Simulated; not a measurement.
**Ni⁺ in [Ar] 3d9: an all-electron calculation**

Wanted: eigenvalues, radial structure and energy terms of the nickel ion Ni+.

The numbers are computed with a radial shooting solver on a logarithmic mesh, Libxc functionals (Dirac Kohn-Sham, XLYP, spin-unpolarised, spherical densities, finite nucleus; open shells fill j = l - 1/2 first), except any that are marked as measured or tabulated.

## 1. Starting point

| Property | Result |
| --- | --- |
| element | nickel (Z = 28) |
| charge | +1 |
| electrons | 27 |
| configuration | [Ar] 3d9 |
| nuclear rms radius | 3.7757 fm |

## 2. The calculation

Input:

```text
Z 28
configuration [Ar] 3d9 4s0 4p0
relativity Dirac
functional xlyp
spin unpolarised
j_filling energy
nucleus finite rms 3.7757 fm
c 137.035999084
```

The run is started by

```console
$ python run_ks.py task.json out
```

The same process makes all the runs of this session.

**Question.** What will this run give?

**Answer**, as computed:

| quantity | value |
| --- | --- |
| total energy | -1520.94753 hartree |
| exchange-correlation share of it | 4.20 % |
| −T/E | 1.0162 |
| highest occupied level | 3d5/2, -12.969 eV |
| most extended occupied level | 3d5/2, <r> = 1.08 bohr |
| radius at density 0.001 e/bohr³ | 3.40 bohr |
| maxima of the radial density | 3 |
| ionisation energy, NIST | 18.169 (exp.) eV |

3 principal shells are occupied and 3 maxima appear in the radial density. −T/E is 1.016: with relativity the kinetic term as defined here no longer equals −E. Minus the highest eigenvalue, 12.969 eV, is 71 % of the tabulated ionisation energy (18.169 eV); the potential of a semilocal functional falls off too fast, so its top eigenvalue is too shallow. Spin polarisation and multiplet splitting are left out.

**Sources of the measured values.**

From NIST: ionisation energy of Ni⁺ 18.1688 eV.

The run behind this took 0.16 s (wall time) on one thread (processor not recorded).
